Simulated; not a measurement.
# PC2: from a guess to a relaxed structure, part 3 of 4

The task: take a trial cell of PC2 to zero force and stress.

DFT PBE, scalar-relativistic, plane waves, PAW. Earlier steps stand in the parts before.

**6. Final relaxation**

The end of the coarse run is made exact in the group found at a tolerance of 0.06 Å and reduced to its primitive cell.

The input, input.yaml:

```yaml
crystal:
  lattice:
    - [2.5935468627, 0.0, 0.0]
    - [0.0, 2.5935468627, 0.0]
    - [0.0, 0.0, 8.5568680077]
  atoms:
    - { symbol: P, position: [0.0, 0.5, 0.6518697244] }
    - { symbol: P, position: [0.5, 0.0, 0.3481302756] }
    - { symbol: C, position: [0.0, 0.5, 0.3655106675] }
    - { symbol: C, position: [0.5, 0.0, 0.6344893325] }
    - { symbol: C, position: [0.0, 0.0, 0.0] }
    - { symbol: C, position: [0.5, 0.5, 0.0] }
basis:
  ecutwfc: 420
kpoints:
  mp_grid: { grid: [14, 14, 6] }
hamiltonian:
  xc: pbe
scf:
  occupations: { method: gaussian, width: 0.1 }
output:
  forces: true
  stress: true
  eigenvalues: true
relax:
  adjacent_minimum: "off"
  f_tol: 0.01
  max_steps: 80
  cell: { stress_tol: 0.05 }
```

The run is started by

```
> dft run input.yaml --threads 1 --pin off --max-ram 2560MiB --backend cpu --events-out ev --progress --plain --runs-dir out
```

Log:

```text
Warning: RAYON_NUM_THREADS=1 ignored (pool sized by the plan → 1); use --threads N
[... 9 set-up lines as earlier in the session ...]
Crystal: 6 atoms, lattice volume = 57.558 Å³
Basis set: ecut = 420 eV, 1121 PW (Γ), exchange–correlation on 36×36×120 points (8 copies of the dense FFT grid, shifted against one another)
Bands: 19, of which v1, the nominal top of the filled ones, is band 13 counted from 1 (12 counted from 0)
[... 1 set-up line as earlier in the session ...]
Space group: P4/nmm (ITA 129), of the structure as read, at distance tolerance 3.9e-5 Å
k-points: 144 of 1176
[... 8 set-up lines as earlier in the session ...]
SCF iter   1: F=—  HF=-2503.495508 eV  |F-HF|=—  |Δ(HF+E_count)|=         —  Δρ=1.20e-2  dr2=2.36e-1  ethr=1.77e-3  ⟨swp⟩=7.2  Hψ=17267  notcnv=0
preconditioner: auto → none  [metal: Δε(μ)=0.057 eV  Ē_g=11.082 eV  σ=0.100 eV  W_gap=0.30  n_scr=6 (ndim 8)  ℏωp=25.0 eV  f_vac=0.000  D(μ)=0.77/eV (n_scr^D=4)  sad-step TF]
SCF iter   2: F=—  HF=-2503.479060 eV  |F-HF|=—  |Δ(HF+E_count)|=   1.64e-2  Δρ=7.98e-3  dr2=1.63e-1  ethr=9.09e-4  ⟨swp⟩=1.0  Hψ=3893  notcnv=0
SCF iter   3: F=—  HF=-2503.455556 eV  |F-HF|=—  |Δ(HF+E_count)|=   2.35e-2  Δρ=2.74e-3  dr2=1.68e-2  ethr=6.26e-4  ⟨swp⟩=1.9  Hψ=3069  notcnv=0
SCF iter   4: F=—  HF=-2503.452757 eV  |F-HF|=—  |Δ(HF+E_count)|=   2.80e-3  Δρ=1.53e-3  dr2=5.53e-3  ethr=6.47e-5  ⟨swp⟩=2.1  Hψ=4705  notcnv=0  defer=122
SCF iter   5: F=—  HF=-2503.451957 eV  |F-HF|=—  |Δ(HF+E_count)|=   8.01e-4  Δρ=5.56e-4  dr2=6.76e-4  ethr=2.13e-5  ⟨swp⟩=1.4  Hψ=2947  notcnv=0  defer=122
SCF iter   6: F=—  HF=-2503.451862 eV  |F-HF|=—  |Δ(HF+E_count)|=   9.47e-5  Δρ=1.12e-4  dr2=2.22e-5  ethr=2.60e-6  ⟨swp⟩=2.2  Hψ=3455  notcnv=0  defer=122
SCF iter   7: F=—  HF=-2503.451934 eV  |F-HF|=—  |Δ(HF+E_count)|=   7.24e-5  Δρ=1.75e-5  dr2=3.09e-7  ethr=8.53e-8  ⟨swp⟩=2.2  Hψ=3697  notcnv=0  defer=122
SCF iter   8: F=-2503.451934 eV  HF=-2503.451934 eV  |F-HF|=4.41e-9  |Δ(HF+E_count)|=   2.37e-9  Δρ=1.99e-6  dr2=5.39e-9  ethr=3.85e-10  ⟨swp⟩=9.5  Hψ=14055  notcnv=0
SCF 1 converged in 8 iterations: F = -2503.451934 eV  dr2 = 5.39e-9
relax step   1: F+E_penalty+E_count = -2503.45193438 eV  Δ(F+E_penalty+E_count) = +0.000e0 eV  max|allowed force component| = 1.709e-1 eV/Å  Δτ_max = 0.0000 Å  P = +0.481 GPa  Ω = 57.558 Å³  (8 SCF iters, dr2 threshold 1.00e-7 eV, accepted)
Crystal: 6 atoms, lattice volume = 58.810 Å³
Basis set: ecut = 420 eV, 1153 PW (Γ), exchange–correlation on 36×36×120 points (8 copies of the dense FFT grid, shifted against one another)
[... 2 set-up lines as earlier in the session ...]
iter 1 solved again at ethr=2.09e-5 eV; its pass at ethr=3.10e-3 eV (dr2=5.44e-3 eV) is discarded
SCF iter   1: F=—  HF=-2503.465762 eV  |F-HF|=—  |Δ(HF+E_count)|=         —  Δρ=2.65e-3  dr2=5.83e-3  ethr=2.09e-5  ⟨swp⟩=1.9  Hψ=20552  notcnv=0
preconditioner: auto → none  [metal: Δε(μ)=0.030 eV  Ē_g=11.001 eV  σ=0.100 eV  W_gap=0.17  n_scr=6 (ndim 8)  ℏωp=24.7 eV  f_vac=0.000  D(μ)=1.05/eV (n_scr^D=4)]
SCF iter   2: F=—  HF=-2503.464628 eV  |F-HF|=—  |Δ(HF+E_count)|=   1.13e-3  Δρ=7.60e-4  dr2=3.39e-4  ethr=2.09e-5  ⟨swp⟩=2.4  Hψ=4336  notcnv=0
SCF iter   3: F=—  HF=-2503.464729 eV  |F-HF|=—  |Δ(HF+E_count)|=   1.02e-4  Δρ=2.41e-4  dr2=9.29e-5  ethr=1.30e-6  ⟨swp⟩=2.0  Hψ=4266  notcnv=0
SCF iter   4: F=—  HF=-2503.464721 eV  |F-HF|=—  |Δ(HF+E_count)|=   7.96e-6  Δρ=1.39e-4  dr2=6.19e-6  ethr=3.57e-7  ⟨swp⟩=2.0  Hψ=3746  notcnv=0
iter 5 did not close the SCF: its close was put off for the readings that it lacked (scf_convergence_deferred on its scf_iter line)
SCF iter   5: F=-2503.464725 eV  HF=-2503.464725 eV  |F-HF|=1.02e-8  |Δ(HF+E_count)|=   3.97e-6  Δρ=2.20e-5  dr2=2.31e-7  ethr=2.38e-8  ⟨swp⟩=2.6  Hψ=4429  notcnv=0
SCF iter   6: F=-2503.464726 eV  HF=-2503.464726 eV  |F-HF|=9.31e-10  |Δ(HF+E_count)|=   1.09e-7  Δρ=2.44e-6  dr2=2.99e-9  ethr=8.89e-10  ⟨swp⟩=4.0  Hψ=12711  notcnv=0
SCF 2 converged in 6 iterations: F = -2503.464726 eV  dr2 = 2.99e-9
relax step   2: F+E_penalty+E_count = -2503.46472550 eV  Δ(F+E_penalty+E_count) = -1.279e-2 eV  max|allowed force component| = 1.565e-1 eV/Å  Δτ_max = 0.0055 Å  P = -0.211 GPa  Ω = 58.810 Å³  energy of the carried Pulay correction = -2.852e-3 eV  (6 SCF iters, dr2 threshold 6.00e-7 eV, accepted)
Crystal: 6 atoms, lattice volume = 58.718 Å³
iter 1 solved again at ethr=1.94e-4 eV; its pass at ethr=3.10e-3 eV (dr2=5.06e-2 eV) is discarded
SCF iter   1: F=—  HF=-2503.492308 eV  |F-HF|=—  |Δ(HF+E_count)|=         —  Δρ=8.74e-3  dr2=5.12e-2  ethr=1.94e-4  ⟨swp⟩=1.2  Hψ=20074  notcnv=0
preconditioner: auto → none  [metal: Δε(μ)=0.087 eV  Ē_g=10.984 eV  σ=0.100 eV  W_gap=0.42  n_scr=6 (ndim 8)  ℏωp=24.7 eV  f_vac=0.000  D(μ)=0.88/eV (n_scr^D=4)]
SCF iter   2: F=—  HF=-2503.481968 eV  |F-HF|=—  |Δ(HF+E_count)|=   1.03e-2  Δρ=3.49e-3  dr2=2.60e-2  ethr=1.94e-4  ⟨swp⟩=2.1  Hψ=4959  notcnv=0
SCF iter   3: F=—  HF=-2503.478049 eV  |F-HF|=—  |Δ(HF+E_count)|=   3.92e-3  Δρ=2.01e-3  dr2=1.31e-3  ethr=1.00e-4  ⟨swp⟩=2.0  Hψ=3722  notcnv=0
SCF iter   4: F=—  HF=-2503.477908 eV  |F-HF|=—  |Δ(HF+E_count)|=   1.42e-4  Δρ=5.10e-4  dr2=5.05e-5  ethr=5.05e-6  ⟨swp⟩=2.2  Hψ=4064  notcnv=0
SCF iter   5: F=—  HF=-2503.477989 eV  |F-HF|=—  |Δ(HF+E_count)|=   8.11e-5  Δρ=4.21e-5  dr2=1.06e-6  ethr=1.94e-7  ⟨swp⟩=2.4  Hψ=4331  notcnv=0
SCF iter   6: F=-2503.477989 eV  HF=-2503.477989 eV  |F-HF|=1.18e-8  |Δ(HF+E_count)|=   1.20e-7  Δρ=8.39e-6  dr2=3.90e-8  ethr=2.31e-9  ⟨swp⟩=7.2  Hψ=14090  notcnv=0
SCF 3 converged in 6 iterations: F = -2503.477989 eV  dr2 = 3.90e-8
relax step   3: F+E_penalty+E_count = -2503.47798890 eV  Δ(F+E_penalty+E_count) = -1.326e-2 eV  max|allowed force component| = 7.703e-2 eV/Å  Δτ_max = 0.0538 Å  P = -0.517 GPa  Ω = 58.718 Å³  energy of the carried Pulay correction = -2.645e-3 eV  (6 SCF iters, dr2 threshold 6.00e-7 eV, accepted)
[... from here on, the SCF cycles and remarks between the steps are left out ...]
relax step   4: F+E_penalty+E_count = -2503.46736693 eV  Δ(F+E_penalty+E_count) = +1.062e-2 eV  max|allowed force component| = 1.093e-1 eV/Å  Δτ_max = 0.0182 Å  P = +4.032 GPa  Ω = 58.453 Å³  energy of the carried Pulay correction = -2.044e-3 eV  (6 SCF iters, dr2 threshold 6.00e-7 eV, rejected (line search))
relax step   5: F+E_penalty+E_count = -2503.48007978 eV  Δ(F+E_penalty+E_count) = -2.091e-3 eV  max|allowed force component| = 3.125e-2 eV/Å  Δτ_max = 0.0110 Å  P = +0.236 GPa  Ω = 58.859 Å³  energy of the carried Pulay correction = -2.961e-3 eV  (7 SCF iters, accepted)
relax step   6: F+E_penalty+E_count = -2503.47981793 eV  Δ(F+E_penalty+E_count) = +2.618e-4 eV  max|allowed force component| = 1.568e-2 eV/Å  Δτ_max = 0.0092 Å  P = -0.162 GPa  Ω = 59.258 Å³  energy of the carried Pulay correction = -3.857e-3 eV  (6 SCF iters, dr2 threshold 2.04e-7 eV, accepted)
relax step   7: F+E_penalty+E_count = -2503.47982937 eV  Δ(F+E_penalty+E_count) = -1.144e-5 eV  max|allowed force component| = 4.177e-3 eV/Å  Δτ_max = 0.0050 Å  P = +0.003 GPa  Ω = 59.368 Å³  energy of the carried Pulay correction = -4.102e-3 eV  (6 SCF iters, dr2 threshold 2.46e-7 eV, accepted)
relax step   8: F+E_penalty+E_count = -2503.47957434 eV  Δ(F+E_penalty+E_count) = +2.550e-4 eV  max|allowed force component| = 1.142e-2 eV/Å  Δτ_max = 0.0070 Å  P = +0.057 GPa  Ω = 59.619 Å³  energy of the carried Pulay correction = -4.661e-3 eV  (6 SCF iters, dr2 threshold 1.85e-8 eV, accepted)
relax step   9: F+E_penalty+E_count = -2503.48030028 eV  Δ(F+E_penalty+E_count) = -7.259e-4 eV  max|allowed force component| = 2.667e-2 eV/Å  Δτ_max = 0.0182 Å  P = +0.251 GPa  Ω = 60.155 Å³  energy of the carried Pulay correction = -5.847e-3 eV  (6 SCF iters, dr2 threshold 5.16e-8 eV, accepted)
relax step  10: F+E_penalty+E_count = -2503.48127351 eV  Δ(F+E_penalty+E_count) = -9.732e-4 eV  max|allowed force component| = 2.274e-2 eV/Å  Δτ_max = 0.0377 Å  P = +0.597 GPa  Ω = 61.239 Å³  energy of the carried Pulay correction = -8.210e-3 eV  (6 SCF iters, dr2 threshold 3.57e-7 eV, accepted)
relax step  11: F+E_penalty+E_count = -2503.47897862 eV  Δ(F+E_penalty+E_count) = +2.295e-3 eV  max|allowed force component| = 3.712e-2 eV/Å  Δτ_max = 0.0603 Å  P = -0.453 GPa  Ω = 61.084 Å³  energy of the carried Pulay correction = -7.876e-3 eV  (6 SCF iters, dr2 threshold 6.00e-7 eV, rejected (line search))
relax step  12: F+E_penalty+E_count = -2503.48155892 eV  Δ(F+E_penalty+E_count) = -2.854e-4 eV  max|allowed force component| = 9.236e-3 eV/Å  Δτ_max = 0.0190 Å  P = -0.061 GPa  Ω = 61.434 Å³  energy of the carried Pulay correction = -8.632e-3 eV  (8 SCF iters, accepted)
relax step  13: F+E_penalty+E_count = -2503.48169987 eV  Δ(F+E_penalty+E_count) = -1.409e-4 eV  max|allowed force component| = 1.571e-3 eV/Å  Δτ_max = 0.0008 Å  P = +0.010 GPa  Ω = 61.380 Å³  energy of the carried Pulay correction = -8.514e-3 eV  (6 SCF iters, dr2 threshold 1.02e-8 eV, accepted)
relax step  14: F+E_penalty+E_count = -2503.49923906 eV  Δ(F+E_penalty+E_count) = -1.754e-2 eV  max|allowed force component| = 1.398e-3 eV/Å  Δτ_max = 0.0000 Å  P = +0.365 GPa  Ω = 61.380 Å³  stress off target by 7.80e-1 GPa  SCF on the basis re-selected at this cell (its energy is not comparable with the rows above)  (7 SCF iters)
relax step  15: F+E_penalty+E_count = -2503.50190532 eV  Δ(F+E_penalty+E_count) = -2.666e-3 eV  max|allowed force component| = 1.793e-2 eV/Å  Δτ_max = 0.0205 Å  P = +0.220 GPa  Ω = 62.621 Å³  energy of the carried Pulay correction = -2.727e-3 eV  (6 SCF iters, dr2 threshold 6.00e-7 eV, accepted)
relax step  16: F+E_penalty+E_count = -2503.50637625 eV  Δ(F+E_penalty+E_count) = -4.471e-3 eV  max|allowed force component| = 3.937e-2 eV/Å  Δτ_max = 0.0819 Å  P = +0.193 GPa  Ω = 65.325 Å³  energy of the carried Pulay correction = -1.003e-2 eV  (7 SCF iters, dr2 threshold 6.00e-7 eV, accepted)
relax step  17: F+E_penalty+E_count = -2503.49231416 eV  Δ(F+E_penalty+E_count) = +1.406e-2 eV  max|allowed force component| = 6.920e-2 eV/Å  Δτ_max = 0.0837 Å  P = +0.008 GPa  Ω = 68.002 Å³  energy of the carried Pulay correction = -1.943e-2 eV  (7 SCF iters, dr2 threshold 3.35e-7 eV, rejected (line search))
relax step  18: F+E_penalty+E_count = -2503.50523574 eV  Δ(F+E_penalty+E_count) = +1.141e-3 eV  max|allowed force component| = 3.823e-3 eV/Å  Δτ_max = 0.0350 Å  P = +0.085 GPa  Ω = 66.251 Å³  energy of the carried Pulay correction = -1.302e-2 eV  (8 SCF iters, accepted)
relax step  19: F+E_penalty+E_count = -2503.50544213 eV  Δ(F+E_penalty+E_count) = -2.064e-4 eV  max|allowed force component| = 2.474e-4 eV/Å  Δτ_max = 0.0043 Å  P = +0.010 GPa  Ω = 66.200 Å³  energy of the carried Pulay correction = -1.285e-2 eV  (6 SCF iters, dr2 threshold 4.72e-8 eV, accepted)
relax step  20: F+E_penalty+E_count = -2503.52554801 eV  Δ(F+E_penalty+E_count) = -2.011e-2 eV  max|allowed force component| = 1.027e-3 eV/Å  Δτ_max = 0.0000 Å  P = +0.167 GPa  Ω = 66.200 Å³  stress off target by 5.81e-1 GPa  SCF on the basis re-selected at this cell (its energy is not comparable with the rows above)  (7 SCF iters)
relax step  21: F+E_penalty+E_count = -2503.52554409 eV  Δ(F+E_penalty+E_count) = +3.913e-6 eV  max|allowed force component| = 1.975e-2 eV/Å  Δτ_max = 0.0081 Å  P = +0.312 GPa  Ω = 67.756 Å³  energy of the carried Pulay correction = -3.376e-3 eV  (6 SCF iters, dr2 threshold 6.00e-7 eV, accepted)
relax step  22: F+E_penalty+E_count = -2503.52072716 eV  Δ(F+E_penalty+E_count) = +4.817e-3 eV  max|allowed force component| = 2.640e-3 eV/Å  Δτ_max = 0.0089 Å  P = -1.538 GPa  Ω = 68.655 Å³  energy of the carried Pulay correction = -5.666e-3 eV  (6 SCF iters, dr2 threshold 3.83e-7 eV, rejected (line search))
relax step  23: F+E_penalty+E_count = -2503.52527703 eV  Δ(F+E_penalty+E_count) = +2.671e-4 eV  max|allowed force component| = 1.037e-2 eV/Å  Δτ_max = 0.0074 Å  P = +0.023 GPa  Ω = 68.027 Å³  energy of the carried Pulay correction = -4.036e-3 eV  (8 SCF iters, accepted)
relax step  24: F+E_penalty+E_count = -2503.52440635 eV  Δ(F+E_penalty+E_count) = +8.707e-4 eV  max|allowed force component| = 1.550e-2 eV/Å  Δτ_max = 0.0080 Å  P = +0.013 GPa  Ω = 68.429 Å³  energy of the carried Pulay correction = -5.039e-3 eV  (6 SCF iters, dr2 threshold 2.56e-8 eV, accepted)
relax step  25: F+E_penalty+E_count = -2503.52444307 eV  Δ(F+E_penalty+E_count) = -3.672e-5 eV  max|allowed force component| = 3.509e-3 eV/Å  Δτ_max = 0.0084 Å  P = +0.063 GPa  Ω = 68.437 Å³  energy of the carried Pulay correction = -5.059e-3 eV  (6 SCF iters, dr2 threshold 1.50e-8 eV, accepted)
relax step  26: F+E_penalty+E_count = -2503.52442216 eV  Δ(F+E_penalty+E_count) = +2.091e-5 eV  max|allowed force component| = 2.704e-4 eV/Å  Δτ_max = 0.0024 Å  P = -0.000 GPa  Ω = 68.449 Å³  energy of the carried Pulay correction = -5.092e-3 eV  (6 SCF iters, dr2 threshold 2.06e-8 eV, accepted)
relax step  27: F+E_penalty+E_count = -2503.53041987 eV  Δ(F+E_penalty+E_count) = -5.998e-3 eV  max|allowed force component| = 1.198e-3 eV/Å  Δτ_max = 0.0000 Å  P = +0.023 GPa  Ω = 68.449 Å³  stress off target by 1.45e-1 GPa  SCF on the basis re-selected at this cell (its energy is not comparable with the rows above)  (6 SCF iters)
relax step  28: F+E_penalty+E_count = -2503.52987792 eV  Δ(F+E_penalty+E_count) = +5.419e-4 eV  max|allowed force component| = 2.687e-3 eV/Å  Δτ_max = 0.0032 Å  P = +0.008 GPa  Ω = 68.844 Å³  energy of the carried Pulay correction = -7.889e-4 eV  (6 SCF iters, dr2 threshold 5.29e-8 eV, accepted)
relax step  29: F+E_penalty+E_count = -2503.52949995 eV  Δ(F+E_penalty+E_count) = +3.780e-4 eV  max|allowed force component| = 2.748e-4 eV/Å  Δτ_max = 0.0008 Å  P = +0.004 GPa  Ω = 69.050 Å³  energy of the carried Pulay correction = -1.215e-3 eV  (6 SCF iters, dr2 threshold 8.10e-9 eV, accepted)
iter 1 solved again at ethr=3.31e-7 eV; its pass at ethr=3.10e-3 eV (dr2=8.61e-5 eV) is discarded
SCF iter   1: F=—  HF=-2503.530728 eV  |F-HF|=—  |Δ(HF+E_count)|=         —  Δρ=4.54e-5  dr2=2.41e-7  ethr=3.31e-7  ⟨swp⟩=3.7  Hψ=25212  notcnv=0
preconditioner: auto → none  [metal: Δε(μ)=0.035 eV  Ē_g=10.783 eV  σ=0.100 eV  W_gap=0.19  n_scr=6 (ndim 8)  ℏωp=22.8 eV  f_vac=0.000  D(μ)=1.07/eV (n_scr^D=4)]
SCF iter   2: F=—  HF=-2503.530789 eV  |F-HF|=—  |Δ(HF+E_count)|=   6.12e-5  Δρ=2.27e-5  dr2=4.47e-8  ethr=9.27e-10  ⟨swp⟩=2.5  Hψ=4847  notcnv=0
SCF iter   3: F=—  HF=-2503.530789 eV  |F-HF|=—  |Δ(HF+E_count)|=   3.36e-7  Δρ=2.97e-6  dr2=2.57e-9  ethr=1.72e-10  ⟨swp⟩=2.0  Hψ=4643  notcnv=0
SCF iter   4: F=—  HF=-2503.530789 eV  |F-HF|=—  |Δ(HF+E_count)|=   6.60e-9  Δρ=1.16e-6  dr2=5.90e-9  ethr=9.87e-12  ⟨swp⟩=2.7  Hψ=5202  notcnv=0
SCF iter   5: F=—  HF=-2503.530789 eV  |F-HF|=—  |Δ(HF+E_count)|=  7.27e-10  Δρ=2.26e-7  dr2=6.64e-11  ethr=9.87e-12  ⟨swp⟩=2.0  Hψ=3831  notcnv=0
SCF iter   6: F=-2503.530789 eV  HF=-2503.530789 eV  |F-HF|=1.36e-12  |Δ(HF+E_count)|=  2.18e-11  Δρ=4.30e-8  dr2=2.62e-12  ethr=1.00e-12  ⟨swp⟩=6.5  Hψ=12076  notcnv=0
SCF 30 converged in 6 iterations: F = -2503.530789 eV  dr2 = 2.62e-12
relax step  30: F+E_penalty+E_count = -2503.53078915 eV  Δ(F+E_penalty+E_count) = -1.289e-3 eV  max|allowed force component| = 2.361e-4 eV/Å  Δτ_max = 0.0000 Å  P = +0.007 GPa  Ω = 69.050 Å³  stress off target by 4.05e-2 GPa  SCF on the basis re-selected at this cell (its energy is not comparable with the rows above)  (6 SCF iters)
basis re-selected at this cell: Δ(F+E_penalty+E_count) = -1.289e-3 eV, ΔP = +0.003 GPa vs the last step (what re-selecting the basis moved, of the pressure what is left beyond the Pulay correction that the steps carried, after the strain that the cell walked since its last selection, with what the two solves' SCF thresholds leave and, on support functions, any second-order correction that the steps lacked; it is no measure of the basis error at this ecutwfc). This SCF's stress stands 4.05e-2 GPa from its target on what of the cell is left free (relax.cell.stress_tol is 5.00e-2 GPa) and its largest allowed force component is 2.36e-4 eV/Å (relax.f_tol is 1.00e-2 eV/Å): within both
SCF converged after 6 iterations
Free energy (F): -2503.530789 eV
Harris-Foulkes:  -2503.530789 eV  (|F-HF|=1.36e-12)
Internal energy: -2503.525427 eV  (E = F + TS)
E sigma→0 (E₀):  -2503.528108 eV
Entropy (-TS):   -0.005362 eV (-0.894 meV/atom)
Fermi energy:    7.664280 eV
--- Per-component energies (eV) ---
  E_band       = 5.154689
  E_kinetic    = 493.983415
  E_local      = -680.981570  (includes V_loc(G=0)·N_el)
  E_nonlocal   = 173.571530
  E_hartree    = 207.286575
  E_xc         = -314.165443
  E_vxc        = -358.469714  (∫ρ·V_xc dr)
  E_paw        = -1532.191997  (= ΣΔE_a)
  E_vpaw       = -37.522156  (= ΣTr[D̂ρ^β])
  E_aug_tail   = 0.000035  (compensation charges beyond the density's cutoff)
  E_ewald      = -851.027972
  E_smearing   = -0.005362  (= −TS)
  E_closure    = 0.000000  (closes the sum)
  Σ components = -2503.530789   (vs F -2503.530789, Δ=0.00e0)
--- Forces (eV/Å), atoms counted from 1 ---
  atom   1  P      0.00000000     0.00000000    -0.00023607
  atom   2  P     -0.00000000    -0.00000000     0.00023607
  atom   3  C      0.00000000     0.00000000     0.00014802
  atom   4  C     -0.00000000    -0.00000000    -0.00014802
  atom   5  C      0.00000000    -0.00000000    -0.00000000
  atom   6  C     -0.00000000     0.00000000     0.00000000
  max |Σ_I F_I| component: 5.42e-20 eV/Å
--- Stress (GPa, compression-positive) ---
       -0.009866      -0.000000      -0.000000
       -0.000000      -0.009866       0.000000
       -0.000000       0.000000       0.040470
  P = ⅓ Tr σ = 0.0069 GPa (0.069 kbar)
--- Band table (eV; the first three rows and the last of 144) ---
  k-point 0: bands = ["-11.3561", "-11.2290", "-8.4516", "-0.0374", "0.6309", "3.1015", "4.0980", "4.0980", "4.1359", "4.1359", "5.3538", "5.3538", "9.2486", "9.9992", "10.6757", "12.3538", "12.4275", "13.0629", "13.6825"]
  k-point 1: bands = ["-11.3554", "-11.2299", "-8.4513", "-0.0975", "0.7303", "3.0403", "4.0981", "4.0981", "4.1355", "4.1355", "5.3534", "5.3534", "9.3492", "9.9992", "10.6308", "12.3470", "12.4344", "13.0950", "13.6805"]
  k-point 2: bands = ["-11.3538", "-11.2317", "-8.4508", "-0.1890", "0.9088", "2.9104", "4.0986", "4.0986", "4.1349", "4.1349", "5.3534", "5.3534", "9.5852", "9.9992", "10.5071", "12.3363", "12.4461", "13.2029", "13.6792"]
  k-point 143: bands = ["-2.6173", "-2.6173", "-2.5534", "-2.5534", "-2.2747", "-2.2747", "0.0858", "0.0858", "0.4815", "0.4815", "0.6276", "0.6276", "7.7538", "7.7538", "8.8599", "8.8599", "9.1051", "9.1051", "13.4894"]
--- Relaxed structure (26 steps of the walk, 22 accepted, 4 SCFs on fresh bases) ---
  F+E_penalty+E_count = -2503.53078915 eV   max|allowed force component| = 2.361e-4 eV/Å   (the final SCF, on the basis selected at the relaxed cell)
  cell:  # Å, volume = 69.0499 Å³
    - [2.5734389738546843, 9.055899924868633e-34, -1.665023007330861e-32]
    - [7.438774938284949e-34, 2.5734389738546843, -1.3955788634217198e-32]
    - [-5.120242621975425e-32, -4.6044219598961493e-32, 10.426425058002026]
  atoms:
    - { symbol: P, position: [5.641264632191732e-32, 0.49999999999999994, 0.6755159699945434] }
    - { symbol: P, position: [0.49999999999999994, 6.615584725506075e-34, 0.3244840300054564] }
    - { symbol: C, position: [4.65084380511894e-32, 0.49999999999999994, 0.3286830162449208] }
    - { symbol: C, position: [0.49999999999999994, 7.729462773413588e-34, 0.6713169837550789] }
    - { symbol: C, position: [-1.0292036020754635e-31, -1.5151448794019325e-33, 2.301816441377383e-19] }
    - { symbol: C, position: [0.49999999999999994, 0.49999999999999994, 2.301816441377383e-19] }
```

Wall time 6 min (1 thread of Arm Neoverse V2, shared host); peak memory 0.43 GiB.

Relaxation path:

```csv
step,energy from step 1 (eV/cell),largest force component (eV/Å),pressure (GPa),volume (Å³)
1,0.0000,0.1709,0.48,57.56
2,-0.0128,0.1565,-0.21,58.81
3,-0.0261,0.0770,-0.52,58.72
4,-0.0154,0.1093,4.03,58.45
5,-0.0281,0.0313,0.24,58.86
6,-0.0279,0.0157,-0.16,59.26
7,-0.0279,0.0042,0.00,59.37
8,-0.0276,0.0114,0.06,59.62
9,-0.0284,0.0267,0.25,60.16
10,-0.0293,0.0227,0.60,61.24
11,-0.0270,0.0371,-0.45,61.08
12,-0.0296,0.0092,-0.06,61.43
13,-0.0298,0.0016,0.01,61.38
14,-0.0473,0.0014,0.36,61.38
15,-0.0500,0.0179,0.22,62.62
16,-0.0544,0.0394,0.19,65.32
17,-0.0404,0.0692,0.01,68.00
18,-0.0533,0.0038,0.08,66.25
19,-0.0535,0.0002,0.01,66.20
20,-0.0736,0.0010,0.17,66.20
21,-0.0736,0.0198,0.31,67.76
22,-0.0688,0.0026,-1.54,68.66
23,-0.0733,0.0104,0.02,68.03
24,-0.0725,0.0155,0.01,68.43
25,-0.0725,0.0035,0.06,68.44
26,-0.0725,0.0003,0.00,68.45
27,-0.0785,0.0012,0.02,68.45
28,-0.0779,0.0027,0.01,68.84
29,-0.0776,0.0003,0.00,69.05
30,-0.0789,0.0002,0.01,69.05
```

Step 1 is the start. Steps 14, 20, 27, 30 each repeat the geometry before them on a plane-wave basis chosen anew, so the energy can jump there without any move. Steps 4, 11, 17, 22 were tried and not accepted.

|  | before | after | change |
| --- | --- | --- | --- |
| a (Å) | 2.594 | 2.573 | -0.8 % |
| b (Å) | 2.594 | 2.573 | -0.8 % |
| c (Å) | 8.557 | 10.426 | +21.8 % |
| volume (Å³/atom) | 9.59 | 11.51 | +20.0 % |
| shortest distance (Å) | 1.834 | 1.820 | -0.8 % |
| space group (0.01 Å) | P4/nmm | P4/nmm | same |

The end holds layers, chains or molecules that no bond joins, and this functional has no dispersion term, so the space between them comes out too large.

The run keeps the 16 symmetry operations of the start, so it could not have lowered the symmetry.

(Continued in part 4 of 4.)
